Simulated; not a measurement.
# CH₆N₂Si: inputs that go wrong

Aim: try 3 inputs for CH₆N₂Si as typed, read how each ends, and find what has to change.

Program: an electronic-structure code, Gaussian basis. Level of theory: the settings change from run to run. These are calculated values, not measurements.

## (1) The molecule

The structure was relaxed beforehand with PBE0-D4 in a triple-zeta def2 set.

SMILES `N/C=N/[SiH3]`, 10 atoms, charge 0, spin multiplicity 1.

Atoms are counted from 1 here; the program's logs count them from 0.

Bond lengths: N1–C2 1.349 Å, N1–H5 1.002 Å, N1–H6 1.006 Å, C2–N3 1.268 Å, C2–H7 1.102 Å, N3–Si4 1.715 Å, Si4–H8 1.499 Å, Si4–H9 1.487 Å, Si4–H10 1.487 Å. Angles: C2–N1–H5 121.4°, C2–N1–H6 119.0°, H5–N1–H6 119.6°, N1–C2–N3 123.3°, N1–C2–H7 112.4°, N3–C2–H7 124.3°, C2–N3–Si4 124.4°, N3–Si4–H8 112.1°, N3–Si4–H9 110.0°, N3–Si4–H10 110.0°, H8–Si4–H9 108.3°, H8–Si4–H10 108.3°, H9–Si4–H10 108.0°.

## (2) Input 1

in.yaml reads:

```yaml
crystal:
  periodic: [false, false, false]
  atoms:
    - {symbol: N, position_ang: [-0.904385, 1.545743, -1.131544]}
    - {symbol: C, position_ang: [-0.275095, 0.444580, -0.670813]}
    - {symbol: N, position_ang: [-0.082113, 0.217071, 0.561368]}
    - {symbol: Si, position_ang: [0.714353, -1.170794, 1.178320]}
    - {symbol: H, position_ang: [-1.045678, 1.694199, -2.112303]}
    - {symbol: H, position_ang: [-1.244714, 2.224870, -0.472720]}
    - {symbol: H, position_ang: [0.047600, -0.224982, -1.484263]}
    - {symbol: H, position_ang: [1.158865, -2.097685, 0.087627]}
    - {symbol: H, position_ang: [-0.196742, -1.919295, 2.084568]}
    - {symbol: H, position_ang: [1.910909, -0.764805, 1.962660]}
basis:
  gaussian: {orbitals: cc-pVTZ}
magnetization: {spin_polarized: true, initial_magnetization: 4}
hamiltonian: {xc: {name: SVWN5}}
accuracy: high
scf: {lower_state_search: off}
output: {forces: true}
```

Started as:

```
$ dft run in.yaml --threads 2 --pin off --events-out ev --progress --plain --max-ram 4352MiB
```

Log (excerpt; [...] marks lines left out):

```text
Functional definition: SVWN5
  name "SVWN5"
  cite "Dirac, Proc. Camb. Phil. Soc. 26, 376 (1930) doi:10.1017/S0305004100016108"
  cite "Slater, Phys. Rev. 81, 385 (1951) doi:10.1103/PhysRev.81.385"
  cite "Vosko, Wilk & Nusair, Can. J. Phys. 58, 1200 (1980) doi:10.1139/p80-159"
[...]
3719 factors; integrals over basis functions are off by at most 1.5e-8 eV
[...]
mean field -11917.46630211 eV, -437.9588086539 hartree, gradient 9.9e-8 eV, S^2 6.004524; 0 other end points of the search recorded, 0 dependent functions left out
[...]
reference -11917.46630595 eV, -437.9588087948 hartree; 22, 18 occupied and 186, 190 virtual orbitals, 3719 factors
Total energy: -11917.46630595 eV, -437.9588087948 hartree
Atom 0 at    -0.904385     1.545743    -1.131544 Å, force    -0.534965     1.122611     1.163772 eV/Å
Atom 1 at    -0.275095     0.444580    -0.670813 Å, force    -0.797877     0.838472    -6.106664 eV/Å
Atom 2 at    -0.082113     0.217071     0.561368 Å, force     0.782223    -0.981898     4.415298 eV/Å
Atom 3 at     0.714353    -1.170794     1.178320 Å, force     1.133763    -1.905664     1.600692 eV/Å
Atom 4 at    -1.045678     1.694199    -2.112303 Å, force    -0.270917     0.273944    -1.990546 eV/Å
Atom 5 at    -1.244714     2.224870    -0.472720 Å, force    -0.310067     0.596131     0.409590 eV/Å
Atom 6 at     0.047600    -0.224982    -1.484263 Å, force     0.191975    -0.309828     0.415555 eV/Å
Atom 7 at     1.158865    -2.097685     0.087627 Å, force    -0.026906     0.025240    -0.228978 eV/Å
Atom 8 at    -0.196742    -1.919295     2.084568 Å, force    -0.382810     0.007596     0.178428 eV/Å
Atom 9 at     1.910909    -0.764805     1.962660 Å, force     0.215582     0.333396     0.142853 eV/Å
Dipole moment:    -0.259107     0.448817    -0.218656 e Å
Checks for a lower state left out: stability, starts, cluster_reference, orbital_swaps, neighbouring_geometries, increment
```

It took 9 s on 2 threads of Intel Xeon 6975P-C, shared host; peak memory 0.83 GiB.

What is wrong: The run converged, but a converged run isn't a right one. The spin is set far too high for this molecule. It asks for 4 unpaired electrons; the ground state has 0. Its energy belongs to an excited spin state, not the ground state. Cure: set initial_magnetization back to that of the ground state.

## (3) Input 2

in.yaml reads:

```yaml
crystal:
  periodic: [false, false, false]
  atoms:
    - {symbol: N, position_ang: [-1.931720, 2.671346, -2.153007]}
    - {symbol: C, position_ang: [-0.325123, 0.851992, -1.253789]}
    - {symbol: N, position_ang: [0.086502, 0.446567, 1.197905]}
    - {symbol: Si, position_ang: [1.124856, -1.803345, 2.110568]}
    - {symbol: H, position_ang: [-2.573448, 3.668658, -3.922165]}
    - {symbol: H, position_ang: [-2.432134, 4.299506, -0.794447]}
    - {symbol: H, position_ang: [0.179011, -0.273712, -2.876348]}
    - {symbol: H, position_ang: [2.693358, -3.778096, 0.117285]}
    - {symbol: H, position_ang: [-0.385708, -3.675377, 3.676059]}
    - {symbol: H, position_ang: [3.724305, -1.326121, 3.779198]}
basis:
  gaussian: {orbitals: def2-TZVPD}
magnetization: {spin_polarized: true, initial_magnetization: 2}
hamiltonian: {xc: {name: revPBE}, dispersion: d4}
scf: {lower_state_search: full}
```

Same command.

Log (excerpt; [...] marks lines left out):

```text
Functional definition: revPBE
  name "revPBE"
  cite "Zhang & Yang, Phys. Rev. Lett. 80, 890 (1998) doi:10.1103/PhysRevLett.80.890"
  cite "Perdew, Burke & Ernzerhof, Phys. Rev. Lett. 77, 3865 (1996) doi:10.1103/PhysRevLett.77.3865"
[...]
1113 factors; their error is unknown
[...]
mean field -11959.67273754 eV, -439.5098665471 hartree, gradient 4.6e-6 eV, S^2 5.748733; 16 other end points of the search recorded, 0 dependent functions left out
reference -11959.67283563 eV, -439.5098701520 hartree; 21, 19 occupied and 187, 189 virtual orbitals, 1113 factors
Total energy: -11960.09248743 eV, -439.5252920710 hartree
```

It took 49 s on 2 threads of Intel Xeon 6975P-C, shared host; peak memory 0.6 GiB.

What is wrong: It ended without an error, which proves nothing about the input. The coordinates are in bohr but typed as ångström. The shortest distance is 2.04 Å (C2–H7), against 1.00 Å in the relaxed molecule. It also asks for charge 0 and multiplicity 3, another species or state than the molecule above. Its energy is no property of the relaxed molecule. Fix: take the coordinates from the file in ångström, and set charge and spin to those of the species named.

## (4) Input 3

in.yaml reads:

```yaml
crystal:
  periodic: [false, false, false]
  atoms:
    - {symbol: N, position_ang: [-0.904385, 1.545743, -1.131544]}
    - {symbol: C, position_ang: [-0.275095, 0.444580, -0.670813]}
    - {symbol: N, position_ang: [-0.082113, 0.217071, 0.561368]}
    - {symbol: Si, position_ang: [0.714353, -1.170794, 1.178320]}
    - {symbol: H, position_ang: [-1.045678, 1.694199, -2.112303]}
    - {symbol: H, position_ang: [-1.244714, 2.224870, -0.472720]}
    - {symbol: H, position_ang: [0.047600, -0.224982, -1.484263]}
    - {symbol: H, position_ang: [1.158865, -2.097685, 0.087627]}
    - {symbol: H, position_ang: [-0.196742, -1.919295, 2.084568]}
    - {symbol: H, position_ang: [1.910909, -0.764805, 1.962660]}
basis:
  gaussian: {orbitals: def2-TZVP}
magnetization: {spin_polarized: true, initial_magnetization: 4}
hamiltonian: {xc: {name: B3LYP5}}
accuracy: high
output: {forces: true}
```

Same command.

Log (excerpt; [...] marks lines left out):

```text
Functional definition: B3LYP5
  name "B3LYP5"
  cite "Stephens, Devlin, Chabalowski & Frisch, J. Phys. Chem. 98, 11623 (1994) doi:10.1021/j100096a001"
  cite "Becke, Phys. Rev. A 38, 3098 (1988) doi:10.1103/PhysRevA.38.3098"
  cite "Lee, Yang & Parr, Phys. Rev. B 37, 785 (1988) doi:10.1103/PhysRevB.37.785"
  cite "Vosko, Wilk & Nusair, Can. J. Phys. 58, 1200 (1980) doi:10.1139/p80-159"
[...]
3097 factors; integrals over basis functions are off by at most 5.8e-9 eV
[...]
mean field -11980.27106452 eV, -440.2668411017 hartree, gradient 4.4e-8 eV, S^2 6.011490; 5 other end points of the search recorded, 0 dependent functions left out
[...]
reference -11980.27110792 eV, -440.2668426968 hartree; 22, 18 occupied and 144, 148 virtual orbitals, 3097 factors
Total energy: -11980.27110792 eV, -440.2668426968 hartree
Atom 0 at    -0.904385     1.545743    -1.131544 Å, force    -0.947413     1.851584     1.022001 eV/Å
Atom 1 at    -0.275095     0.444580    -0.670813 Å, force    -0.244063    -0.224818    -6.664095 eV/Å
Atom 2 at    -0.082113     0.217071     0.561368 Å, force     0.615160    -0.684448     4.326336 eV/Å
Atom 3 at     0.714353    -1.170794     1.178320 Å, force     1.609245    -2.698037     2.335685 eV/Å
Atom 4 at    -1.045678     1.694199    -2.112303 Å, force    -0.286785     0.289403    -2.147884 eV/Å
Atom 5 at    -1.244714     2.224870    -0.472720 Å, force    -0.373301     0.723848     0.497054 eV/Å
Atom 6 at     0.047600    -0.224982    -1.484263 Å, force     0.060165    -0.022686     0.889104 eV/Å
Atom 7 at     1.158865    -2.097685     0.087627 Å, force    -0.189803     0.344186    -0.026633 eV/Å
Atom 8 at    -0.196742    -1.919295     2.084568 Å, force    -0.122069     0.210263    -0.115253 eV/Å
Atom 9 at     1.910909    -0.764805     1.962660 Å, force    -0.121135     0.210704    -0.116315 eV/Å
Dipole moment:    -0.129071     0.224122    -0.123076 e Å
```

It took 18 s on 2 threads of Intel Xeon 6975P-C, shared host; peak memory 0.94 GiB.

**Diagnosis.** It ended without an error, which proves nothing about the input. The spin is set far too high for this molecule. It asks for 4 unpaired electrons; the ground state has 0. Its energy belongs to an excited spin state, not the ground state. Cure: set initial_magnetization back to that of the ground state.

## (5) Summary

| input | level | ended | cause | time |
| --- | --- | --- | --- | --- |
| 1 | SVWN5/cc-pVTZ | converged | the spin is set far too high for this molecule | 9 s |
| 2 | revPBE/def2-TZVPD | converged | the coordinates are in bohr but typed as ångström | 49 s |
| 3 | B3LYP5/def2-TZVP | converged | the spin is set far too high for this molecule | 18 s |

3 converged. The dangerous case is the input that converges on a wrong geometry, charge, spin, basis or grid: often only a look at the input shows it.
